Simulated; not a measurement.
**C2H3FOSi: one molecule under many settings**

How do the results and run time of C2H3FOSi respond when the settings are drawn wide?

Program: an electronic-structure code, Gaussian basis. Level of theory: the settings change from run to run. These are calculated values, not measurements.

### Step 1. The molecule

The geometry comes from an earlier relaxation with PBE0-D4 in a triple-zeta def2 set; it is a stationary point, not always the lowest conformer.

8 atoms, charge 0, spin multiplicity 1.

Atoms are counted from 1 here; the program's logs count them from 0.

Bond lengths: O1–Si2 1.635 Å, O1–H6 0.959 Å, Si2–C3 1.812 Å, Si2–C4 1.788 Å, Si2–H7 1.474 Å, C3–C4 1.336 Å, C3–H8 1.083 Å, C4–F5 1.323 Å. Angles: Si2–O1–H6 117.3°, O1–Si2–C3 125.0°, O1–Si2–C4 125.9°, O1–Si2–H7 103.9°, C3–Si2–C4 43.6°, C3–Si2–H7 124.2°, C4–Si2–H7 124.5°, Si2–C3–C4 67.3°, Si2–C3–H8 156.4°, C4–C3–H8 136.3°, Si2–C4–C3 69.2°, Si2–C4–F5 157.9°, C3–C4–F5 132.9°.

### Step 2. MP2/def2-SVP

Options: atoms shaken by 0.03 Å, correlated electrons set to outside_noble_gas.

Input file in.yaml:

```yaml
crystal:
  periodic: [false, false, false]
  atoms:
    - {symbol: O, position_ang: [-1.136593, 1.368231, 0.828078]}
    - {symbol: Si, position_ang: [0.124940, 0.412467, 0.699076]}
    - {symbol: C, position_ang: [0.074632, -1.219514, -0.222555]}
    - {symbol: C, position_ang: [0.679211, -0.227019, -0.924121]}
    - {symbol: F, position_ang: [1.302796, -0.235061, -2.075400]}
    - {symbol: H, position_ang: [-1.853371, 1.418142, 0.177251]}
    - {symbol: H, position_ang: [0.983434, 0.659560, 1.816449]}
    - {symbol: H, position_ang: [-0.106241, -2.193195, -0.399496]}
basis:
  gaussian: {orbitals: def2-SVP}
hamiltonian: {xc: {name: HF}}
correlation: {method: mp2, electrons: outside_noble_gas}
output: {forces: true}
```

The run is started by

```
$ dft run in.yaml --threads 2 --pin off --events-out ev --progress --plain --max-ram 4352MiB
```

What it wrote, cut to the lines that bear on the results:

```text
Functional definition: HF
  name "HF"
  cite "Fock, Z. Phys. 61, 126 (1930) doi:10.1007/BF01340294"
  parent pbe
[...]
871 factors; integrals over basis functions are off by at most 9.6e-4 eV
[...]
mean field -14704.38609054 eV, -540.3762218364 hartree, gradient 1.4e-6 eV, S^2 0.000000; 0 other end points of the search recorded, 0 dependent functions left out
9 core orbitals not correlated: weight in the atoms' cores, before any rotation towards them, 1.000 or more for the frozen orbitals, at most 0.000 for the correlated occupied ones
reference -14704.38609054 eV, -540.3762218364 hartree; 14, 14 occupied and 66, 66 virtual orbitals, 871 factors
second order -19.39030888 eV of doubles, -0.00000000 eV of singles
[...]
Total energy: -14723.77639942 eV, -541.0888025447 hartree
Atom 0 at    -1.136593     1.368231     0.828078 Å, force    -2.259420     1.795456     0.440561 eV/Å
Atom 1 at     0.124940     0.412467     0.699076 Å, force     1.217979    -2.570580    -2.211548 eV/Å
Atom 2 at     0.074632    -1.219514    -0.222555 Å, force     0.796580     4.775674     0.932662 eV/Å
Atom 3 at     0.679211    -0.227019    -0.924121 Å, force    -0.226631    -0.263659     1.527887 eV/Å
Atom 4 at     1.302796    -0.235061    -2.075400 Å, force     0.398552     0.163761    -1.024006 eV/Å
Atom 5 at    -1.853371     1.418142     0.177251 Å, force     0.456627    -0.169364     0.239445 eV/Å
Atom 6 at     0.983434     0.659560     1.816449 Å, force     0.378810     0.209126     0.657765 eV/Å
Atom 7 at    -0.106241    -2.193195    -0.399496 Å, force    -0.762496    -3.940414    -0.562766 eV/Å
Dipole moment:    -0.304268     0.029601     0.084017 e Å
```

It took 1.1 s on 2 threads of Arm Neoverse V2, shared host.

Largest force 4.931 eV/Å, dipole 1.52 D.

### Step 3. revPBE0/aug-pcseg-2

This run has D3(BJ) with three-body dispersion.

Input file in.yaml:

```yaml
crystal:
  periodic: [false, false, false]
  atoms:
    - {symbol: O, position_ang: [-1.139424, 1.399304, 0.862383]}
    - {symbol: Si, position_ang: [0.134601, 0.395841, 0.655447]}
    - {symbol: C, position_ang: [0.078242, -1.190602, -0.218256]}
    - {symbol: C, position_ang: [0.721729, -0.243940, -0.907521]}
    - {symbol: F, position_ang: [1.307108, -0.233352, -2.094052]}
    - {symbol: H, position_ang: [-1.828548, 1.378135, 0.195090]}
    - {symbol: H, position_ang: [0.994692, 0.670353, 1.820055]}
    - {symbol: H, position_ang: [-0.176299, -2.232741, -0.368947]}
basis:
  gaussian: {orbitals: aug-pcseg-2}
hamiltonian: {xc: {name: revPBE0}, dispersion: d3bjatm}
output: {forces: true}
```

Launched as before.

What it wrote, cut to the lines that bear on the results:

```text
Functional definition: revPBE0
  name "revPBE0"
  cite "Zhang & Yang, Phys. Rev. Lett. 80, 890 (1998) doi:10.1103/PhysRevLett.80.890"
  cite "Adamo & Barone, J. Chem. Phys. 110, 6158 (1999) doi:10.1063/1.478522"
  cite "Perdew, Burke & Ernzerhof, Phys. Rev. Lett. 77, 3865 (1996) doi:10.1103/PhysRevLett.77.3865"
[...]
1321 factors; their error is unknown
[...]
mean field -14761.95871651 eV, -542.4919768167 hartree, gradient 1.8e-5 eV, S^2 0.000000; 0 other end points of the search recorded, 0 dependent functions left out
[...]
reference -14761.95877598 eV, -542.4919790021 hartree; 23, 23 occupied and 280, 280 virtual orbitals, 1321 factors
Total energy: -14762.29536367 eV, -542.5043483716 hartree
Atom 0 at    -1.139424     1.399304     0.862383 Å, force    -0.207807     0.084523    -0.076384 eV/Å
Atom 1 at     0.134601     0.395841     0.655447 Å, force     0.099321    -0.024841     0.061803 eV/Å
Atom 2 at     0.078242    -1.190602    -0.218256 Å, force    -0.069716    -0.147823     0.041705 eV/Å
Atom 3 at     0.721729    -0.243940    -0.907521 Å, force    -0.019222     0.047762     0.060017 eV/Å
Atom 4 at     1.307108    -0.233352    -2.094052 Å, force     0.095614     0.013709    -0.183178 eV/Å
Atom 5 at    -1.828548     1.378135     0.195090 Å, force     0.087108     0.003932     0.085584 eV/Å
Atom 6 at     0.994692     0.670353     1.820055 Å, force     0.008955    -0.002431     0.004561 eV/Å
Atom 7 at    -0.176299    -2.232741    -0.368947 Å, force     0.005747     0.025168     0.005893 eV/Å
Dipole moment:    -0.262357    -0.104514     0.039665 e Å
```

Run time: 9.5 s. Hardware: 2 threads of Arm Neoverse V2, shared host; peak memory 0.97 GiB.

Largest force 0.237 eV/Å, dipole 1.37 D.

### Step 4. PBE0/def2-TZVPD

Set apart from the defaults: atoms shaken by 0.03 Å.

Input file in.yaml:

```yaml
crystal:
  periodic: [false, false, false]
  atoms:
    - {symbol: O, position_ang: [-1.168096, 1.415098, 0.874103]}
    - {symbol: Si, position_ang: [0.096393, 0.363148, 0.661049]}
    - {symbol: C, position_ang: [0.099432, -1.121629, -0.186851]}
    - {symbol: C, position_ang: [0.711014, -0.258673, -0.922301]}
    - {symbol: F, position_ang: [1.288095, -0.245509, -2.151285]}
    - {symbol: H, position_ang: [-1.764464, 1.334217, 0.229355]}
    - {symbol: H, position_ang: [0.982861, 0.636074, 1.838922]}
    - {symbol: H, position_ang: [-0.156271, -2.240025, -0.353367]}
basis:
  gaussian: {orbitals: def2-TZVPD}
hamiltonian: {xc: {name: PBE0}}
output: {forces: true}
```

Same command.

What it wrote, cut to the lines that bear on the results:

```text
Functional definition: PBE0
  name "PBE0"
  cite "Adamo & Barone, J. Chem. Phys. 110, 6158 (1999) doi:10.1063/1.478522"
  cite "Perdew, Burke & Ernzerhof, Phys. Rev. Lett. 77, 3865 (1996) doi:10.1103/PhysRevLett.77.3865"
  parent pbe
[...]
1178 factors; their error is unknown
[...]
mean field -14755.58774081 eV, -542.2578477781 hartree, gradient 2.7e-5 eV, S^2 0.000000; 0 other end points of the search recorded, 0 dependent functions left out
[...]
reference -14755.58778510 eV, -542.2578494057 hartree; 23, 23 occupied and 201, 201 virtual orbitals, 1178 factors
Total energy: -14755.58778510 eV, -542.2578494057 hartree
Atom 0 at    -1.168096     1.415098     0.874103 Å, force     4.141291    -0.316233     3.624512 eV/Å
Atom 1 at     0.096393     0.363148     0.661049 Å, force     0.679533     2.873510     1.362113 eV/Å
Atom 2 at     0.099432    -1.121629    -0.186851 Å, force    -1.868998    -6.770284    -0.621787 eV/Å
Atom 3 at     0.711014    -0.258673    -0.922301 Å, force     1.606890     2.915216    -1.838203 eV/Å
Atom 4 at     1.288095    -0.245509    -2.151285 Å, force    -0.642204    -0.330772     1.295553 eV/Å
Atom 5 at    -1.764464     1.334217     0.229355 Å, force    -3.991140    -0.207508    -3.928282 eV/Å
Atom 6 at     0.982861     0.636074     1.838922 Å, force    -0.295576    -0.084265    -0.337193 eV/Å
Atom 7 at    -0.156271    -2.240025    -0.353367 Å, force     0.370205     1.920337     0.443287 eV/Å
Dipole moment:    -0.261024    -0.191160     0.069679 e Å
```

It took 4.9 s on 2 threads of Arm Neoverse V2, shared host; peak memory 0.55 GiB.

Largest force 7.051 eV/Å, dipole 1.59 D.

### Step 5. wPBEh/ANO-RCC-VTZP

This run has unrestricted orbitals, atoms shaken by 0.15 Å, the search for lower states set to off.

Input file in.yaml:

```yaml
crystal:
  periodic: [false, false, false]
  atoms:
    - {symbol: O, position_ang: [-1.145254, 1.282851, 0.889784]}
    - {symbol: Si, position_ang: [0.559966, 0.142993, 0.618387]}
    - {symbol: C, position_ang: [0.073238, -1.139033, -0.212779]}
    - {symbol: C, position_ang: [0.986758, -0.319384, -0.978961]}
    - {symbol: F, position_ang: [1.159939, -0.249310, -2.141222]}
    - {symbol: H, position_ang: [-1.931928, 1.398084, 0.289976]}
    - {symbol: H, position_ang: [1.074179, 0.573003, 1.670198]}
    - {symbol: H, position_ang: [0.027739, -2.312339, -0.404519]}
basis:
  gaussian: {orbitals: ANO-RCC-VTZP}
magnetization: {spin_polarized: true, initial_magnetization: 0}
hamiltonian: {xc: {name: wPBEh}}
scf: {lower_state_search: off}
output: {forces: true}
```

Launched as before.

What it wrote, cut to the lines that bear on the results:

```text
Functional definition: wPBEh
  name "wPBEh"
  cite "Heyd, Scuseria & Ernzerhof, J. Chem. Phys. 118, 8207 (2003) doi:10.1063/1.1564060"
  cite "Krukau, Vydrov, Izmaylov & Scuseria, J. Chem. Phys. 125, 224106 (2006) doi:10.1063/1.2404663"
  cite "Heyd & Scuseria, J. Chem. Phys. 120, 7274 (2004) doi:10.1063/1.1668634"
  cite "Ernzerhof & Perdew, J. Chem. Phys. 109, 3313 (1998) doi:10.1063/1.476928"
  cite "Perdew, Burke & Ernzerhof, Phys. Rev. Lett. 77, 3865 (1996) doi:10.1103/PhysRevLett.77.3865"
  parent pbe
[...]
1399 factors; their error is unknown
104 factors; integrals over basis functions are off by at most 7.8e-7 eV
[...]
mean field -14774.20522428 eV, -542.9420276765 hartree, gradient 4.3e-6 eV, S^2 0.000000; 0 other end points of the search recorded, 0 dependent functions left out
[...]
reference -14774.20528883 eV, -542.9420300486 hartree; 23, 23 occupied and 173, 173 virtual orbitals, 1399 factors
Total energy: -14774.20528883 eV, -542.9420300486 hartree
Relativity: scalar
Atom 0 at    -1.145254     1.282851     0.889784 Å, force     1.824551    -1.134968    -0.606625 eV/Å
Atom 1 at     0.559966     0.142993     0.618387 Å, force    -6.211236     5.838305    -1.219325 eV/Å
Atom 2 at     0.073238    -1.139033    -0.212779 Å, force     2.497571    -7.613172    -5.075330 eV/Å
Atom 3 at     0.986758    -0.319384    -0.978961 Å, force    -4.537120    -1.634670     8.277707 eV/Å
Atom 4 at     1.159939    -0.249310    -2.141222 Å, force     2.305864     0.178318    -8.340815 eV/Å
Atom 5 at    -1.931928     1.398084     0.289976 Å, force     1.837293    -0.651499     0.672826 eV/Å
Atom 6 at     1.074179     0.573003     1.670198 Å, force     3.309855     2.215331     5.947242 eV/Å
Atom 7 at     0.027739    -2.312339    -0.404519 Å, force    -1.026780     2.802355     0.344320 eV/Å
Dipole moment:     0.496829    -0.511736    -0.319389 e Å
Checks for a lower state left out: stability, starts, cluster_reference, orbital_swaps, neighbouring_geometries, increment
```

Wall time 11 s (2 threads of Arm Neoverse V2, shared host); peak memory 0.76 GiB.

Largest force 9.580 eV/Å, dipole 3.75 D, ⟨S²⟩ 0.000.

### Step 6. PBE/x2c-TZVPPall

This run has multiplicity 3, density fitting with cc-pVTZ-jkfit.

Input file in.yaml:

```yaml
crystal:
  periodic: [false, false, false]
  atoms:
    - {symbol: O, position_ang: [-1.139424, 1.399304, 0.862383]}
    - {symbol: Si, position_ang: [0.134601, 0.395841, 0.655447]}
    - {symbol: C, position_ang: [0.078242, -1.190602, -0.218256]}
    - {symbol: C, position_ang: [0.721729, -0.243940, -0.907521]}
    - {symbol: F, position_ang: [1.307108, -0.233352, -2.094052]}
    - {symbol: H, position_ang: [-1.828548, 1.378135, 0.195090]}
    - {symbol: H, position_ang: [0.994692, 0.670353, 1.820055]}
    - {symbol: H, position_ang: [-0.176299, -2.232741, -0.368947]}
basis:
  gaussian: {orbitals: x2c-TZVPPall, fitting: {mean_field: cc-pVTZ-jkfit}}
magnetization: {spin_polarized: true, initial_magnetization: 2}
hamiltonian: {xc: {name: PBE}}
output: {forces: true}
```

The command is unchanged.

What it wrote, cut to the lines that bear on the results:

```text
Functional definition: PBE
  name "PBE"
  cite "Perdew, Burke & Ernzerhof, Phys. Rev. Lett. 77, 3865 (1996) doi:10.1103/PhysRevLett.77.3865"
  parent pbe
[...]
527 factors; integrals over basis functions are off by at most 9.9e-1 eV
[...]
mean field -14771.59524735 eV, -542.8461127931 hartree, gradient 6.5e-6 eV, S^2 2.006758; 6 other end points of the search recorded, 0 dependent functions left out
[...]
reference -14771.59528502 eV, -542.8461141778 hartree; 24, 22 occupied and 184, 186 virtual orbitals, 527 factors
Total energy: -14771.59528502 eV, -542.8461141778 hartree
Relativity: scalar
Atom 0 at    -1.139424     1.399304     0.862383 Å, force    -0.177733     0.187089     0.600847 eV/Å
Atom 1 at     0.134601     0.395841     0.655447 Å, force    -0.090612     0.663047     0.521583 eV/Å
Atom 2 at     0.078242    -1.190602    -0.218256 Å, force    -2.841694    -6.160164     3.706489 eV/Å
Atom 3 at     0.721729    -0.243940    -0.907521 Å, force     2.744158     5.335784    -3.757117 eV/Å
Atom 4 at     1.307108    -0.233352    -2.094052 Å, force     0.896868    -0.067268    -0.624199 eV/Å
Atom 5 at    -1.828548     1.378135     0.195090 Å, force    -0.329455    -0.017544    -0.368634 eV/Å
Atom 6 at     0.994692     0.670353     1.820055 Å, force     0.341511     0.024434    -0.033586 eV/Å
Atom 7 at    -0.176299    -2.232741    -0.368947 Å, force    -0.543043     0.034622    -0.045381 eV/Å
Dipole moment:    -0.234857     0.039310     0.050246 e Å
```

It took 16 s on 2 threads of Arm Neoverse V2, shared host; peak memory 0.39 GiB.

Largest force 7.731 eV/Å, dipole 1.17 D, ⟨S²⟩ 2.007.

(Part 1 of 2 ends here.)
